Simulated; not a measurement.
# TiCo2: debugging inputs

Aim, for TiCo2: alter the input in ways that users do by mistake, and trace each outcome to its cause.

Method: DFT r2SCAN, scalar-relativistic, plane waves, PAW.

3 further runs of the same task are left out: 1 for a broken database entry, 1 that didn't finish, 1 set aside as unsound or not needed. Runs told in other sessions of the task aren't counted.

**1. The structure to begin with**

The structure is cubic, space group Fd-3m (No. 227). Conventional cell: a = 6.704 Å, b = 6.704 Å, c = 6.704 Å, α = 90.00°, β = 90.00°, γ = 90.00°. Ti (site symmetry -43m) has 12 Co at 2.78 Å and 4 Ti at 2.90 Å in its first shell of neighbours. Co (site symmetry -3m) is surrounded by 6 Co at 2.37 Å and 6 Ti at 2.78 Å.

As a file:

```
Ti Co
1.0
     0.00000    3.35200    3.35200
     3.35200    0.00000    3.35200
     3.35200    3.35200    0.00000
Ti Co
2 4
Direct
  0.50000 0.50000 0.50000
  0.75000 0.75000 0.75000
  0.12500 0.12500 0.12500
  0.62500 0.12500 0.12500
  0.12500 0.12500 0.62500
  0.12500 0.62500 0.12500
```

Source of the structure: the Crystallography Open Database. It is taken as it stands there.

**2. The base input**

Input file input.yaml:

```yaml
crystal:
  lattice:
    - [0.0, 3.352, 3.352]
    - [3.352, 0.0, 3.352]
    - [3.352, 3.352, 0.0]
  atoms:
    - { symbol: Ti, position: [0.5, 0.5, 0.5], spin: -0.75 }
    - { symbol: Ti, position: [0.75, 0.75, 0.75], spin: -0.75 }
    - { symbol: Co, position: [0.125, 0.125, 0.125], spin: 1.7 }
    - { symbol: Co, position: [0.625, 0.125, 0.125], spin: 1.7 }
    - { symbol: Co, position: [0.125, 0.125, 0.625], spin: 1.7 }
    - { symbol: Co, position: [0.125, 0.625, 0.125], spin: 1.7 }
basis:
  ecutwfc: 500
kpoints:
  mp_grid: { grid: [10, 10, 10] }
hamiltonian:
  xc: r2scan
scf:
  occupations: { method: gaussian, width: 0.1 }
output:
  forces: true
  stress: true
  eigenvalues: true
  populations: true
  write_density: true
  write_potential: true
  elf: true
  volumetric_format: npy
magnetization:
  spin_polarized: true
```

It was run beforehand and gave: -4256.0563 eV/atom at zero smearing, pressure -1.32 GPa, largest force 0.000 eV/Å, no gap on the mesh, site moments Ti -0.67 (×2), Co +1.55 (×4) μB, in 23 SCF cycles and 2.2 min.


**3. Trial 1**

Input file input.yaml:

```yaml
crystal:
  lattice:
    - [0.0, 3.352, 3.352]
    - [3.352, 0.0, 3.352]
    - [3.352, 3.352, 0.0]
  atoms:
    - { symbol: Ti, position: [0.5, 0.5, 0.5] }
    - { symbol: Ti, position: [0.75, 0.75, 0.75] }
    - { symbol: Co, position: [0.125, 0.125, 0.125] }
    - { symbol: Co, position: [0.625, 0.125, 0.125] }
    - { symbol: Co, position: [0.125, 0.125, 0.625] }
    - { symbol: Co, position: [0.125, 0.625, 0.125], spin: 2.0 }
basis:
  ecutwfc: 500
kpoints:
  mp_grid: { grid: [10, 10, 10] }
hamiltonian:
  xc: r2scan
scf:
  occupations: { method: gaussian, width: 0.1 }
output:
  forces: true
  stress: true
  eigenvalues: true
  populations: true
magnetization:
  spin_polarized: false
```

Run with:

```sh
dft run input.yaml --threads 1 --pin off --max-ram 2560MiB --backend cpu --events-out ev --progress --plain --runs-dir out
```

Output:

```text
Error: inconsistent input (magnetization.spin_polarized): false but per-atom `spin:`, `per_species`, `initial_magnetization`, `magnetic_field`, or `spin_locking` is set
```

Wall time 0.04 s (1 thread of Intel Xeon at 2.70GHz, shared host); peak memory 0.038 GiB.

**Diagnosis.** The program refused the input before any cycle. The fault is starting moments without spin polarisation. Moments need two spin channels. Remedy: spin polarisation switched on.

**4. Trial 2**

Input file input.yaml:

```yaml
crystal:
  lattice:
    - [0.0, 3.352, 3.352]
    - [3.352, 0.0, 3.352]
    - [3.352, 3.352, 0.0]
  atoms:
    - { symbol: Ti, position: [0.5, 0.5, 0.5], spin: -0.73 }
    - { symbol: Ti, position: [0.75, 0.75, 0.75], spin: -0.73 }
    - { symbol: Co, position: [0.125, 0.125, 0.125], spin: 1.71 }
    - { symbol: Co, position: [0.625, 0.125, 0.125], spin: 1.71 }
    - { symbol: Co, position: [0.125, 0.125, 0.625], spin: 1.71 }
    - { symbol: Co, position: [0.125, 0.625, 0.125], spin: 1.71 }
basis:
  ecutwfc: 500
kpoints:
  mp_grid: { grid: [10, 10, 10] }
hamiltonian:
  xc: r2scan
scf:
  occupations: { method: fermi_dirac, width: 0.3 }
output:
  forces: true
  stress: true
  eigenvalues: true
  populations: true
magnetization:
  spin_polarized: true
```

Run with:

```sh
dft run input.yaml --threads 1 --pin off --max-ram 2560MiB --backend cpu --events-out ev --progress --plain --runs-dir out
```

Output:

```text
Warning: RAYON_NUM_THREADS=1 ignored (pool sized by the plan → 1); use --threads N
band count auto-derived: 64 (N_el = 92.0; filled up to band 46; 61 by the electrons, moments and atoms)
Engine: dft, x86_64-unknown-linux-gnu
Pseudopotentials: kind: paw
Pseudopotential: Ti, paw, valence charge 12, recommended cutoff 500 eV (meta_gga), Ti.paw
Pseudopotential: Co, paw, valence charge 17, recommended cutoff 500 eV (meta_gga), Co.paw
Functional definition: r2SCAN
  parameter k0 = 0.174
  parameter k1 = 0.065
  parameter a1 = 4.9479
  exchange = r2scan_x(k0 = k0, k1 = k1, a1 = a1)
  correlation = r2scan_c
Crystal: 6 atoms, lattice volume = 75.326 Å³
Basis set: ecut = 500 eV, 1917 PW (Γ), exchange–correlation on 144×144×144 points (64 copies of the dense FFT grid, shifted against one another)
Bands: 64, of which v1, the nominal top of the filled ones, is band 46 counted from 1 (45 counted from 0)
Symmetry: 48 space group operations
Space group: Fd-3m (ITA 227), of the structure as read, at distance tolerance 4.2e-5 Å
Magnetic group: BNS 227.128 (UNI 1630), of the structure as read, at distance tolerance 4.2e-5 Å
k-points: 47 of 1000
Non-local potential: Ti, projectors of the file, l = 0: 3, l = 1: 2, l = 2: 3, l = 3: 1
Non-local potential: Co, projectors of the file, l = 0: 3, l = 1: 2, l = 2: 3, l = 3: 1
PAW form: soft (Blöchl's): semilocal exchange-correlation on the pseudo side does not see the compensation charge
PAW frozen core: Ti, regenerated for the run's functional (the file was generated under x = pbe(κ = 0.804, μ = 0.2195149727645171), c = pbe(β = 0.06672455060314922))
PAW frozen core: Co, regenerated for the run's functional (the file was generated under x = pbe(κ = 0.804, μ = 0.2195149727645171), c = pbe(β = 0.06672455060314922))
PAW one-centre angular grid: Ti, 590 points (default); XC on 160 Gauss nodes
PAW one-centre angular grid: Co, 590 points (default); XC on 160 Gauss nodes
Initial density: superposition of atomic densities (chi_scale 0.1, normalization cell)
Starting moments: Σ|m| = 8.3 μB on 6 of 6 sites
Initial wavefunctions: pseudopotential atomic-orbital guess
Functional: x = r2scan, c = r2scan; τ floored in thin density (d = 2e-4 eV/Å³)
SCF iter   1: F=—  HF=-25537.062572 eV  |F-HF|=—  |Δ(HF+E_count)|=         —  Δρ=7.31e-2 (↑3.72e-2 ↓7.31e-2)  dr2=6.84e0  dr2_τ=4.40e-2  dr2_m=2.70e-1  M=5.042 μB ∫|m|=7.819 μB  β_m=1.00  ethr=3.10e-3  ⟨swp⟩=5.0  Hψ=17609  notcnv=0
Mixer restart at iter 1: flushing history
preconditioner: auto → Kerker (q_TF=auto, 2.821 Å⁻¹)  [metal: Δε(μ)=0.009 eV  Ē_g=7.242 eV  σ=0.300 eV  W_gap=0.01  n_scr=26 (ndim 8)  ℏωp=28.4 eV  f_vac=0.000  D(μ)=6.20/eV (n_scr^D=64)]
spin=Collinear: Kerker preconditioning applied to the charge; magnetization (m = ρ↑ − ρ↓) channel mixes plain (no charge-response kernel on spin).
SCF iter   2: F=—  HF=-25534.984672 eV  |F-HF|=—  |Δ(HF+E_count)|=    2.08e0  Δρ=2.51e-2 (↑2.37e-2 ↓2.51e-2)  dr2=3.03e0  dr2_τ=3.17e-2  dr2_m=1.70e-2  M=4.730 μB ∫|m|=8.027 μB  β_m=1.00  ethr=3.10e-3  ⟨swp⟩=2.4  Hψ=11078  notcnv=0  κ⁻¹=1.0e0(r=1)
SCF iter   3: F=—  HF=-25535.797817 eV  |F-HF|=—  |Δ(HF+E_count)|=   8.13e-1  Δρ=1.87e-2 (↑1.83e-2 ↓1.87e-2)  dr2=2.15e0  dr2_τ=2.63e-3  dr2_m=1.57e-3  M=4.534 μB ∫|m|=8.082 μB  β_m=1.00  ethr=3.10e-3  ⟨swp⟩=2.0  Hψ=7171  notcnv=0  κ⁻¹=4.0e-2(r=2)
SCF iter   4: F=—  HF=-25537.166051 eV  |F-HF|=—  |Δ(HF+E_count)|=    1.37e0  Δρ=9.12e-3 (↑8.40e-3 ↓9.12e-3)  dr2=5.18e-1  dr2_τ=2.33e-3  dr2_m=3.00e-4  M=4.230 μB ∫|m|=8.025 μB  β_m=1.00  ethr=2.34e-3  ⟨swp⟩=2.4  Hψ=10009  notcnv=0  κ⁻¹=1.3e-2(r=3)
SCF iter   5: F=—  HF=-25537.246474 eV  |F-HF|=—  |Δ(HF+E_count)|=   8.04e-2  Δρ=6.47e-3 (↑6.38e-3 ↓6.47e-3)  dr2=1.47e-1  dr2_τ=2.44e-3  dr2_m=7.77e-5  M=4.174 μB ∫|m|=7.929 μB  β_m=1.00  ethr=5.63e-4  ⟨swp⟩=2.0  Hψ=7250  notcnv=0  κ⁻¹=4.0e-3(r=4)
SCF iter   6: F=—  HF=-25537.317215 eV  |F-HF|=—  |Δ(HF+E_count)|=         —  Δρ=3.96e-3 (↑3.96e-3 ↓3.28e-3)  dr2=1.83e-2  dr2_τ=2.18e-4  dr2_m=5.18e-4  M=4.146 μB ∫|m|=7.857 μB  β_m=1.00  ethr=1.60e-4  ⟨swp⟩=2.0  Hψ=11156  notcnv=0
Mixer restart at iter 6: flushing history
SCF iter   7: F=—  HF=-25537.320772 eV  |F-HF|=—  |Δ(HF+E_count)|=   3.56e-3  Δρ=4.10e-3 (↑2.66e-3 ↓4.10e-3)  dr2=2.08e-2  dr2_τ=3.75e-4  dr2_m=5.69e-4  M=4.118 μB ∫|m|=7.925 μB  β_m=1.00  ethr=1.99e-5  ⟨swp⟩=1.0  Hψ=6026  notcnv=0  κ⁻¹=1.0e0(r=1)
SCF iter   8: F=—  HF=-25537.320432 eV  |F-HF|=—  |Δ(HF+E_count)|=   3.41e-4  Δρ=4.17e-3 (↑2.72e-3 ↓4.17e-3)  dr2=2.13e-2  dr2_τ=3.83e-4  dr2_m=5.93e-4  M=4.120 μB ∫|m|=7.919 μB  β_m=1.00  ethr=1.99e-5  ⟨swp⟩=1.0  Hψ=6016  notcnv=0  κ⁻¹=2.9e-3(r=2)
[... 6 lines left out ...]
SCF iter  15: F=—  HF=-25537.323201 eV  |F-HF|=—  |Δ(HF+E_count)|=   1.67e-5  Δρ=1.19e-4 (↑5.64e-5 ↓1.19e-4)  dr2=5.00e-6  dr2_τ=8.21e-7  dr2_m=2.83e-6  M=4.036 μB ∫|m|=8.021 μB  β_m=1.00  ethr=1.24e-7  ⟨swp⟩=2.4  Hψ=10375  notcnv=0  κ⁻¹=1.3e-6(r=8)
SCF iter  16: F=—  HF=-25537.323206 eV  |F-HF|=—  |Δ(HF+E_count)|=   5.28e-6  Δρ=9.04e-5 (↑4.66e-5 ↓9.04e-5)  dr2=6.17e-6  dr2_τ=3.72e-7  dr2_m=8.90e-7  M=4.037 μB ∫|m|=8.022 μB  β_m=1.00  ethr=5.43e-9  ⟨swp⟩=2.1  Hψ=9146  notcnv=0  κ⁻¹=1.3e-6(r=8)
SCF iter  17: F=—  HF=-25537.323215 eV  |F-HF|=—  |Δ(HF+E_count)|=   8.91e-6  Δρ=4.71e-5 (↑2.31e-5 ↓4.71e-5)  dr2=2.33e-6  dr2_τ=1.54e-8  dr2_m=1.79e-7  M=4.038 μB ∫|m|=8.024 μB  β_m=1.00  ethr=5.43e-9  ⟨swp⟩=2.0  Hψ=8256  notcnv=0  κ⁻¹=1.6e-5(r=8)
SCF iter  18: F=—  HF=-25537.323217 eV  |F-HF|=—  |Δ(HF+E_count)|=   1.90e-6  Δρ=2.49e-5 (↑1.98e-5 ↓2.49e-5)  dr2=6.98e-7  dr2_τ=5.98e-9  dr2_m=3.89e-8  M=4.039 μB ∫|m|=8.025 μB  β_m=1.00  ethr=2.53e-9  ⟨swp⟩=1.6  Hψ=7027  notcnv=0  κ⁻¹=4.0e-6(r=8)
SCF iter  19: F=—  HF=-25537.323218 eV  |F-HF|=—  |Δ(HF+E_count)|=   1.43e-6  Δρ=1.15e-5 (↑1.15e-5 ↓9.83e-6)  dr2=7.19e-8  dr2_τ=2.61e-9  dr2_m=3.58e-8  M=4.043 μB ∫|m|=8.023 μB  β_m=1.00  ethr=7.58e-10  ⟨swp⟩=2.0  Hψ=11000  notcnv=0  κ⁻¹=2.3e-5(r=8)
SCF iter  20: F=—  HF=-25537.323219 eV  |F-HF|=—  |Δ(HF+E_count)|=   2.27e-7  Δρ=1.05e-5 (↑8.27e-6 ↓1.05e-5)  dr2=6.38e-8  dr2_τ=1.72e-9  dr2_m=2.09e-8  M=4.042 μB ∫|m|=8.023 μB  β_m=1.00  ethr=7.81e-11  ⟨swp⟩=2.0  Hψ=11052  notcnv=0  κ⁻¹=2.8e-5(r=8)
SCF iter  21: F=—  HF=-25537.323219 eV  |F-HF|=—  |Δ(HF+E_count)|=   2.84e-7  Δρ=1.04e-5 (↑7.33e-6 ↓1.04e-5)  dr2=8.47e-8  dr2_τ=1.18e-9  dr2_m=1.03e-8  M=4.042 μB ∫|m|=8.024 μB  β_m=1.00  ethr=6.94e-11  ⟨swp⟩=2.0  Hψ=9618  notcnv=0  κ⁻¹=7.7e-6(r=8)
SCF iter  22: F=—  HF=-25537.323219 eV  |F-HF|=—  |Δ(HF+E_count)|=   3.02e-7  Δρ=3.79e-6 (↑2.53e-6 ↓3.79e-6)  dr2=9.11e-9  dr2_τ=1.80e-10  dr2_m=7.83e-10  M=4.041 μB ∫|m|=8.024 μB  β_m=1.00  ethr=6.94e-11  ⟨swp⟩=2.1  Hψ=11103  notcnv=0  κ⁻¹=4.7e-6(r=8)
SCF iter  23: F=—  HF=-25537.323219 eV  |F-HF|=—  |Δ(HF+E_count)|=   4.57e-8  Δρ=1.90e-6 (↑1.31e-6 ↓1.90e-6)  dr2=4.04e-9  dr2_τ=7.79e-11  dr2_m=1.19e-10  M=4.041 μB ∫|m|=8.024 μB  β_m=1.00  ethr=9.90e-12  ⟨swp⟩=2.0  Hψ=10876  notcnv=0  κ⁻¹=2.0e-4(r=8)
SCF iter  24: F=-25537.323219 eV  HF=-25537.323219 eV  |F-HF|=1.03e-8  |Δ(HF+E_count)|=   1.15e-9  Δρ=3.40e-6 (↑2.07e-6 ↓3.40e-6)  dr2=8.20e-9  dr2_τ=1.98e-10  dr2_m=3.50e-9  M=4.041 μB ∫|m|=8.024 μB  ethr=4.40e-12  ⟨swp⟩=1.1  Hψ=16602  notcnv=0
SCF 1 converged in 24 iterations: F = -25537.323219 eV  dr2 = 8.20e-9
this state was not tested for a lower state beside it, because the mixer in use, unlike msr1, does not test its closes by its own steps (another_mixer; see scf.mixing.algorithm and scf.lower_state_search)
SCF converged after 24 iterations
Magnetization: 4.0412 μB (48.0206 up, 43.9794 down)
Absolute magnetization: 8.0261 μB (∫|ρ↑−ρ↓|, with the PAW one-centre terms)
Spin contamination: 1.1391 ħ² per cell (⟨S²⟩ above its minimum at these occupations)
Per-site moments (μB) at R_I (Å): [(-0.5993992585248139, 1.1464742744061027), (-0.5993992585248138, 1.1464742744061027), (1.502980342210595, 0.9777165463466391), (1.502980342210597, 0.9777165463466391), (1.502980342210597, 0.9777165463466391), (1.502980342210597, 0.9777165463466391)]
Free energy (F): -25537.323219 eV
Harris-Foulkes:  -25537.323219 eV  (|F-HF|=1.03e-8)
Internal energy: -25535.219876 eV  (E = F + TS)
E sigma→0 (E₀):  -25536.271548 eV
Entropy (-TS):   -2.103343 eV (-350.557 meV/atom)
Fermi energy:    17.151060 eV
--- Per-component energies (eV) ---
  E_band       = -1448.181538
  E_kinetic    = 2368.887202
  E_local      = -14364.509149  (includes V_loc(G=0)·N_el)
  E_nonlocal   = 1829.669990
  E_hartree    = 6107.285288
  E_xc         = -819.910147
  E_vxc        = -1190.998352  (∫ρ·V_xc dr)
  E_paw        = -8204.067578  (= ΣΔE_a)
  E_vpaw       = -2383.587099  (= ΣTr[D̂ρ^β])
  E_aug_tail   = 0.000337  (compensation charges beyond the density's cutoff)
  E_vtau       = 77.796097  (kinetic-family band-sum trace: ∫τ·v_τ [+ j·A + Jᵃ·Aᵃ] dr)
  E_ewald      = -12450.888079
  E_core_change = -1.687739  (= ΣΔE_core)
  E_smearing   = -2.103343  (= −TS)
  E_closure    = 0.000000  (closes the sum)
  Σ components = -25537.323219   (vs F -25537.323219, Δ=0.00e0)
--- Forces (eV/Å), atoms counted from 1 ---
  atom   1  Ti     0.00000000    -0.00000000     0.00000000
  atom   2  Ti     0.00000000    -0.00000000     0.00000000
  atom   3  Co     0.00000000    -0.00000000     0.00000000
  atom   4  Co     0.00000000    -0.00000000    -0.00000000
  atom   5  Co     0.00000000    -0.00000000    -0.00000000
  atom   6  Co     0.00000000    -0.00000000    -0.00000000
  max |Σ_I F_I| component: 1.39e-17 eV/Å
--- Stress (GPa, compression-positive) ---
       -0.387359      -0.000000       0.000000
        0.000000      -0.387359       0.000000
       -0.000000      -0.000000      -0.387359
  P = ⅓ Tr σ = -0.3874 GPa (-3.874 kbar)
--- Band table (eV; the first three rows and the last of 94) ---
  k-point 0 ↑: bands = ["-82.9668", "-82.9027", "-82.9027", "-82.9027", "-45.0755", "-44.8329", "-44.8329", "-44.8329", "-44.7512", "-44.7512", "-44.6005", "-44.6005", "-44.6005", "-44.5954", "-44.5954", "-44.5954", "-41.9519", "-41.8701", "-17.1921", "-17.1921", "-17.1921", "-17.0095", "-17.0095", "-17.0095", "8.5320", "11.3505", "12.1257", "12.1257", "12.1257", "12.9157", "12.9157", "12.9157", "13.1477", "13.1477", "14.9588", "14.9588", "14.9626", "14.9626", "14.9626", "15.0376", "15.0376", "15.0376", "16.0415", "16.0415", "16.4714", "16.4714", "16.4714", "16.5217", "16.5217", "16.5217", "18.1152", "18.1152", "18.1152", "18.1920", "20.0316", "20.0316", "22.9980", "22.9980", "22.9980", "25.0516", "25.0516", "25.0516", "25.4676", "26.6647"]
  k-point 1 ↑: bands = ["-82.9656", "-82.9038", "-82.9027", "-82.9027", "-45.0686", "-44.8316", "-44.8298", "-44.8298", "-44.7496", "-44.7496", "-44.6043", "-44.6043", "-44.6040", "-44.6004", "-44.5961", "-44.5961", "-41.9502", "-41.8716", "-17.1941", "-17.1941", "-17.1916", "-17.0107", "-17.0075", "-17.0075", "8.6467", "11.4002", "12.1371", "12.1595", "12.1595", "12.8827", "12.9452", "12.9452", "13.1709", "13.1709", "14.8486", "14.8486", "14.9257", "14.9423", "14.9423", "14.9586", "14.9983", "14.9983", "15.9280", "15.9280", "16.3719", "16.3719", "16.3876", "16.4714", "16.8869", "16.8869", "17.4230", "18.0828", "18.0828", "18.8507", "20.0093", "20.0093", "22.3783", "22.8971", "22.8971", "25.1302", "25.1302", "25.4052", "25.8252", "25.8252"]
  k-point 2 ↑: bands = ["-82.9623", "-82.9072", "-82.9027", "-82.9027", "-45.0497", "-44.8271", "-44.8218", "-44.8218", "-44.7443", "-44.7443", "-44.6284", "-44.6174", "-44.6174", "-44.6004", "-44.5966", "-44.5966", "-41.9455", "-41.8758", "-17.1992", "-17.1992", "-17.1909", "-17.0131", "-17.0024", "-17.0024", "8.9810", "11.5314", "12.1718", "12.2541", "12.2541", "12.7925", "13.0220", "13.0220", "13.2515", "13.2515", "14.5864", "14.5864", "14.6207", "14.7990", "14.7990", "14.9479", "14.9881", "14.9881", "15.6056", "15.6056", "15.7809", "16.4713", "16.6997", "16.6997", "17.0427", "17.2294", "17.2294", "18.0019", "18.0019", "19.4314", "19.9612", "19.9612", "21.3811", "22.5712", "22.5712", "24.8817", "24.8817", "25.7015", "25.8126", "25.8126"]
  k-point 46 ↓: bands = ["-80.5767", "-80.5767", "-80.5416", "-80.5416", "-42.6011", "-42.6011", "-42.5456", "-42.5456", "-42.4248", "-42.4248", "-42.3865", "-42.3865", "-42.3814", "-42.3814", "-42.3181", "-42.3181", "-42.2621", "-42.2621", "-17.9156", "-17.9156", "-17.7765", "-17.7765", "-17.6366", "-17.6366", "11.5279", "11.5279", "12.7157", "12.7157", "14.0692", "14.0692", "14.3591", "14.3591", "14.7177", "14.7177", "15.0221", "15.0221", "15.2857", "15.2857", "15.6341", "15.6341", "15.8746", "15.8746", "16.7309", "16.7309", "17.6543", "17.6543", "17.8188", "17.8188", "18.1271", "18.1271", "18.5576", "18.5576", "19.2973", "19.2973", "19.3442", "19.3442", "19.5823", "19.5823", "23.0378", "23.0378", "26.2830", "26.2830", "29.4107", "29.4107"]
--- Löwdin populations: 6 sites ---
  site symbol       q [e]    m [muB]
     0     Ti     11.8087    -0.7713
     1     Ti     11.8087    -0.7713
     2     Co     16.7810     1.4864
     3     Co     16.7810     1.4864
     4     Co     16.7810     1.4864
     5     Co     16.7810     1.4864
  spilling = 0.013679 (of n_electrons = 92.000000)
```

It took 2.2 min on 1 thread of Intel Xeon at 2.70GHz, shared host; peak memory 0.91 GiB.

**Diagnosis.** The run ends without an error, yet its numbers are not those of the crystal and state that were meant. A wide smearing acts like a high electronic temperature and shrinks the moments. It gives an energy at zero smearing 11.1 meV per atom above the sound run's, a pressure of -0.4 GPa against -1.3 and site moments Ti -0.60 (×2), Co +1.50 (×4) μB against Ti -0.67 (×2), Co +1.55 (×4). The cure is a narrower smearing.

**5. Trial 3: the input is changed**

Input file input.yaml:

```yaml
crystal:
  lattice:
    - [0.0, 3.352, 3.352]
    - [3.352, 0.0, 3.352]
    - [3.352, 3.352, 0.0]
  atoms:
    - { symbol: Ti, position: [0.5, 0.5, 0.5], spin: -0.73 }
    - { symbol: Ti, position: [0.75, 0.75, 0.75], spin: -0.73 }
    - { symbol: Co, position: [0.125, 0.125, 0.125], spin: 1.71 }
    - { symbol: Co, position: [0.625, 0.125, 0.125], spin: 1.71 }
    - { symbol: Co, position: [0.125, 0.125, 0.625], spin: 1.71 }
    - { symbol: Co, position: [0.125, 0.625, 0.125], spin: 1.71 }
basis:
  ecutwfc: 500
kpoints:
  mp_grid: { grid: [10, 10, 10] }
hamiltonian:
  xc: gga
scf:
  occupations: { method: gaussian, width: 0.1 }
output:
  forces: true
  stress: true
  eigenvalues: true
  populations: true
magnetization:
  spin_polarized: true
```

Run with:

```sh
dft run input.yaml --threads 1 --pin off --max-ram 2560MiB --backend cpu --events-out ev --progress --plain --runs-dir out
```

Output:

```text
Error: YAML parse error: error: line 18 column 7: hamiltonian.xc: unknown variant `gga`, expected one of `lda`, `lda-pw`, `pw92`, `pbe`, `pbesol`, `rpbe`, `revpbe`, `blyp`, `pbe0`, `revpbe0`, `b3lyp`, `b3lyp5`, `hse06`, `wpbeh`, `hiss`, `lc_wpbe`, `cam_b3lyp`, `hf`, `r2scan`, `r2scanh`, `r2scan0`, `r2scan50`
  --> <input>:18:7
   |
16 |   mp_grid: { grid: [10, 10, 10] }
17 | hamiltonian:
18 |   xc: gga
   |       ^ hamiltonian.xc: unknown variant `gga`, expected one of `lda`, `lda-pw`, `pw92`, `pbe`, `pbesol`, `rpbe`, `revpbe`, `blyp`, `pbe0`, `revpbe0`, `b3lyp`, `b3lyp5`, `hse06`, `wpbeh`, `hiss`, `lc_wpbe`, `cam_b3lyp`, `hf`, `r2scan`, `r2scanh`, `r2scan0`, `r2scan50`
19 | scf:
20 |   occupations: { method: gaussian, width: 0.1 }
   |
```

It took 0.04 s on 1 thread of Intel Xeon at 2.70GHz, shared host; peak memory 0.027 GiB.

Cause: The input was turned down. The fault is a functional's name that the program doesn't know. The name isn't in the program's list. The cure is a listed name.

(Part 1 of 2 ends here.)
